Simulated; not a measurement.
# C₃H₅NSi: one molecule under many settings, part 2 of 2

Gaussian basis; the settings change from run to run. Earlier steps stand in the parts before.

## (7) B3LYP/ANO-RCC-VTZP

Set apart from the defaults: charge -1, multiplicity 2, atoms shaken by 0.08 Å, the search for lower states set to off.

Contents of in.yaml:

```yaml
crystal:
  periodic: [false, false, false]
  atoms:
    - {symbol: C, position_ang: [-0.967423, 0.792904, -0.507574]}
    - {symbol: C, position_ang: [-1.142952, -0.202197, 0.319622]}
    - {symbol: Si, position_ang: [0.481739, -0.849456, 0.450157]}
    - {symbol: C, position_ang: [1.103701, 0.650929, -0.260790]}
    - {symbol: N, position_ang: [0.188875, 1.385497, -0.700785]}
    - {symbol: H, position_ang: [-1.952547, 1.346865, -0.752172]}
    - {symbol: H, position_ang: [-2.009141, -0.672279, 0.479526]}
    - {symbol: H, position_ang: [1.014367, -2.197678, -0.090716]}
    - {symbol: H, position_ang: [0.892483, -0.928475, 1.975983]}
    - {symbol: H, position_ang: [2.261114, 1.088626, -0.621748]}
basis:
  gaussian: {orbitals: ANO-RCC-VTZP}
total_charge: -1
magnetization: {spin_polarized: true, initial_magnetization: 1}
hamiltonian: {xc: {name: B3LYP}}
scf: {lower_state_search: off}
```

Launch:

```console
> dft run in.yaml --threads 2 --pin off --events-out ev --progress --plain --max-ram 4352MiB
```

Log, cut to the lines that bear on the results:

```text
Functional definition: B3LYP
  name "B3LYP"
  cite "Stephens, Devlin, Chabalowski & Frisch, J. Phys. Chem. 98, 11623 (1994) doi:10.1021/j100096a001"
  cite "Becke, Phys. Rev. A 38, 3098 (1988) doi:10.1103/PhysRevA.38.3098"
  cite "Lee, Yang & Parr, Phys. Rev. B 37, 785 (1988) doi:10.1103/PhysRevB.37.785"
  cite "Vosko, Wilk & Nusair, Can. J. Phys. 58, 1200 (1980) doi:10.1139/p80-159"
[...]
1501 factors; their error is unknown
[...]
mean field -12578.66396638 eV, -462.2573746396 hartree, gradient 6.9e-6 eV, S^2 0.754286; 0 other end points of the search recorded, 0 dependent functions left out
reference -12578.66431523 eV, -462.2573874600 hartree; 23, 22 occupied and 201, 202 virtual orbitals, 1501 factors
Total energy: -12578.66431523 eV, -462.2573874600 hartree
Relativity: scalar
Checks for a lower state left out: stability, starts, cluster_reference, orbital_swaps, neighbouring_geometries, increment
```

It took 15 s on 2 threads of Arm Neoverse V1, shared host; peak memory 0.82 GiB.

⟨S²⟩ 0.754.

## (8) revPBE/def2-mTZVPP

Set apart from the defaults: a grid of angular degree 11.

Contents of in.yaml:

```yaml
crystal:
  periodic: [false, false, false]
  atoms:
    - {symbol: C, position_ang: [-1.045896, 0.791968, -0.462732]}
    - {symbol: C, position_ang: [-1.140748, -0.356522, 0.219754]}
    - {symbol: Si, position_ang: [0.598744, -0.905613, 0.529124]}
    - {symbol: C, position_ang: [1.211549, 0.632566, -0.389867]}
    - {symbol: N, position_ang: [0.228552, 1.340757, -0.800723]}
    - {symbol: H, position_ang: [-1.892799, 1.379479, -0.803189]}
    - {symbol: H, position_ang: [-2.095382, -0.788545, 0.485399]}
    - {symbol: H, position_ang: [0.989978, -2.182057, -0.125435]}
    - {symbol: H, position_ang: [1.009597, -0.945107, 1.957602]}
    - {symbol: H, position_ang: [2.219404, 0.981976, -0.606936]}
basis:
  gaussian: {orbitals: def2-mTZVPP, final_grid: {core_spheres: 5, valence_spheres: 4, degree: 11}}
hamiltonian: {xc: {name: revPBE}}
output: {forces: true}
```

Launched as before.

Log, cut to the lines that bear on the results:

```text
Functional definition: revPBE
  name "revPBE"
  cite "Zhang & Yang, Phys. Rev. Lett. 80, 890 (1998) doi:10.1103/PhysRevLett.80.890"
  cite "Perdew, Burke & Ernzerhof, Phys. Rev. Lett. 77, 3865 (1996) doi:10.1103/PhysRevLett.77.3865"
[...]
1240 factors; their error is unknown
[...]
mean field -12557.25729717 eV, -461.4706940563 hartree, gradient 5.3e-5 eV, S^2 0.000000; 0 other end points of the search recorded, 0 dependent functions left out
[...]
reference -12557.25732246 eV, -461.4706949856 hartree; 22, 22 occupied and 111, 111 virtual orbitals, 1240 factors
Total energy: -12557.25732246 eV, -461.4706949856 hartree
Atom 0 at    -1.045896     0.791968    -0.462732 Å, force    -0.305575     0.417327    -0.244740 eV/Å
Atom 1 at    -1.140748    -0.356522     0.219754 Å, force    -0.232654    -0.536230     0.320500 eV/Å
Atom 2 at     0.598744    -0.905613     0.529124 Å, force     0.153012    -0.145708     0.085577 eV/Å
Atom 3 at     1.211549     0.632566    -0.389867 Å, force     0.890786    -0.475706     0.273923 eV/Å
Atom 4 at     0.228552     1.340757    -0.800723 Å, force    -0.355088     0.847212    -0.499436 eV/Å
Atom 5 at    -1.892799     1.379479    -0.803189 Å, force    -0.225421     0.149154    -0.086502 eV/Å
Atom 6 at    -2.095382    -0.788545     0.485399 Å, force    -0.247225    -0.138645     0.084660 eV/Å
Atom 7 at     0.989978    -2.182057    -0.125435 Å, force     0.048391    -0.200191    -0.072621 eV/Å
Atom 8 at     1.009597    -0.945107     1.957602 Å, force     0.051153    -0.032567     0.209279 eV/Å
Atom 9 at     2.219404     0.981976    -0.606936 Å, force     0.222621     0.115354    -0.070640 eV/Å
Dipole moment:    -0.021238    -0.254010     0.150971 e Å
```

Wall time 1.5 s (2 threads of Arm Neoverse V1, shared host).

Largest force 1.046 eV/Å, dipole 1.42 D.

## (9) revPBE/def2-TZVP

Set apart from the defaults: high accuracy.

Changes to in.yaml since step 8:

```diff
@@ -14,4 +14,5 @@
 basis:
-  gaussian: {orbitals: def2-mTZVPP, final_grid: {core_spheres: 5, valence_spheres: 4, degree: 11}}
+  gaussian: {orbitals: def2-TZVP}
 hamiltonian: {xc: {name: revPBE}}
+accuracy: high
 output: {forces: true}
```

The command is unchanged.

Log, cut to the lines that bear on the results:

```text
Functional definition: revPBE
  name "revPBE"
  cite "Zhang & Yang, Phys. Rev. Lett. 80, 890 (1998) doi:10.1103/PhysRevLett.80.890"
  cite "Perdew, Burke & Ernzerhof, Phys. Rev. Lett. 77, 3865 (1996) doi:10.1103/PhysRevLett.77.3865"
[...]
3504 factors; integrals over basis functions are off by at most 3.8e-9 eV
[...]
mean field -12557.58459015 eV, -461.4827218516 hartree, gradient 3.6e-8 eV, S^2 0.000000; 0 other end points of the search recorded, 0 dependent functions left out
[...]
reference -12557.58459513 eV, -461.4827220345 hartree; 22, 22 occupied and 169, 169 virtual orbitals, 3504 factors
Total energy: -12557.58459513 eV, -461.4827220345 hartree
Atom 0 at    -1.045896     0.791968    -0.462732 Å, force    -0.224806     0.412884    -0.242935 eV/Å
Atom 1 at    -1.140748    -0.356522     0.219754 Å, force    -0.173997    -0.528540     0.315391 eV/Å
Atom 2 at     0.598744    -0.905613     0.529124 Å, force     0.155951    -0.193755     0.113955 eV/Å
Atom 3 at     1.211549     0.632566    -0.389867 Å, force     0.734682    -0.397751     0.229197 eV/Å
Atom 4 at     0.228552     1.340757    -0.800723 Å, force    -0.398233     0.824210    -0.485434 eV/Å
Atom 5 at    -1.892799     1.379479    -0.803189 Å, force    -0.237869     0.169754    -0.098529 eV/Å
Atom 6 at    -2.095382    -0.788545     0.485399 Å, force    -0.248417    -0.135686     0.082908 eV/Å
Atom 7 at     0.989978    -2.182057    -0.125435 Å, force     0.049668    -0.199585    -0.077269 eV/Å
Atom 8 at     1.009597    -0.945107     1.957602 Å, force     0.052464    -0.028200     0.211051 eV/Å
Atom 9 at     2.219404     0.981976    -0.606936 Å, force     0.290559     0.076670    -0.048336 eV/Å
Dipole moment:    -0.027797    -0.241966     0.143876 e Å
```

It took 23 s on 2 threads of Arm Neoverse V1, shared host; peak memory 0.91 GiB.

Largest force 1.036 eV/Å, dipole 1.36 D.

## (10) BHLYP/def2-mTZVP

Set apart from the defaults: atoms shaken by 0.15 Å.

Contents of in.yaml:

```yaml
crystal:
  periodic: [false, false, false]
  atoms:
    - {symbol: C, position_ang: [-0.966748, 1.030857, -0.307958]}
    - {symbol: C, position_ang: [-1.336293, -0.351273, 0.408596]}
    - {symbol: Si, position_ang: [0.696315, -0.920642, 0.352305]}
    - {symbol: C, position_ang: [1.035665, 1.005708, -0.410530]}
    - {symbol: N, position_ang: [0.364076, 1.367402, -0.760890]}
    - {symbol: H, position_ang: [-1.893015, 1.752624, -0.892909]}
    - {symbol: H, position_ang: [-1.964712, -0.930859, 0.474971]}
    - {symbol: H, position_ang: [1.262209, -2.345678, 0.056795]}
    - {symbol: H, position_ang: [0.747087, -0.773299, 2.164705]}
    - {symbol: H, position_ang: [2.189624, 1.405519, -0.786920]}
basis:
  gaussian: {orbitals: def2-mTZVP}
hamiltonian: {xc: {name: BHLYP}}
```

Launched as before.

Log:

```text
Functional definition: BHLYP
  name "BHLYP"
  cite "Becke, J. Chem. Phys. 98, 1372 (1993) doi:10.1063/1.464304"
  cite "Becke, Phys. Rev. A 38, 3098 (1988) doi:10.1103/PhysRevA.38.3098"
  cite "Lee, Yang & Parr, Phys. Rev. B 37, 785 (1988) doi:10.1103/PhysRevB.37.785"
  parameter a = 0.5
  exchange = (1 - a)*b88_x + a*exact_x
  correlation = lyp_c
1287 factors; their error is unknown
mean field evaluation 1: about -12521.9920 eV, gradient 7.4e1 eV
mean field evaluation 2: about -12519.7370 eV, gradient 7.6e1 eV
mean field evaluation 4: about -12533.0115 eV, gradient 3.1e0 eV
mean field evaluation 8: about -12533.0372 eV, gradient 2.2e-1 eV
mean field evaluation 16: about -12533.1917 eV, gradient 5.6e-4 eV
mean field -12533.19174516 eV, -460.5863013321 hartree, gradient 4.9e-5 eV, S^2 0.000000; 0 other end points of the search recorded, 0 dependent functions left out
reference -12533.19193036 eV, -460.5863081380 hartree; 22, 22 occupied and 91, 91 virtual orbitals, 1287 factors
Total energy: -12533.19193036 eV, -460.5863081380 hartree
```

Run time: 2.3 s. Hardware: 2 threads of Arm Neoverse V1, shared host.

## (11) All runs side by side

```csv
level,charge,multiplicity,geometry,functions,energy (eV),time
rPW86-PBE/x2c-TZVPPall,0,1,"relaxed, point charge",236,-12598.196,9.5 s
SPW92/ANO-RCC-VTZP,0,1,relaxed,224,-12505.885,8.5 s
RPBE/ANO-RCC-VTZP,1,2,relaxed,224,-12569.941,42 s
revPBE/cc-pVTZ-DK,0,1,shaken,224,-12573.753,5 s
B97/ANO-RCC-VTZP,-1,2,relaxed,224,-12554.546,55 s
B3LYP/ANO-RCC-VTZP,-1,2,shaken,224,-12578.664,15 s
revPBE/def2-mTZVPP,0,1,relaxed,133,-12557.257,1.5 s
revPBE/def2-TZVP,0,1,relaxed,191,-12557.585,23 s
BHLYP/def2-mTZVP,0,1,shaken,113,-12533.192,2.3 s
```

## (12) Results

What follows sums up all 2 parts.

| quantity | value |
| --- | --- |
| runs | 9 |
| quickest | revPBE/def2-mTZVPP, 1.5 s |
| slowest | B97/ANO-RCC-VTZP, 55 s |
| spread of total energies, same state and geometry | 51.7 eV |
| dipole, same state and geometry | 1.36 to 1.53 D |

In words: Run time spans a factor of 37, from revPBE/def2-mTZVPP to B97/ANO-RCC-VTZP. The jobs differ in tasks and options as well as level. Some of these runs are scalar-relativistic and others not, which shifts the totals of all-electron atoms past neon by eV; core potentials, where a basis has them, take the core out of the total altogether. At the PBE0-D4/def2-TZVP geometry and in the same state, runs without warnings or point charges leave forces up to 1.05 eV/Å (revPBE/def2-mTZVPP), against 11.5 eV/Å where the atoms were moved. At that geometry and state the dipole changes by 12 % between the lowest and highest value.
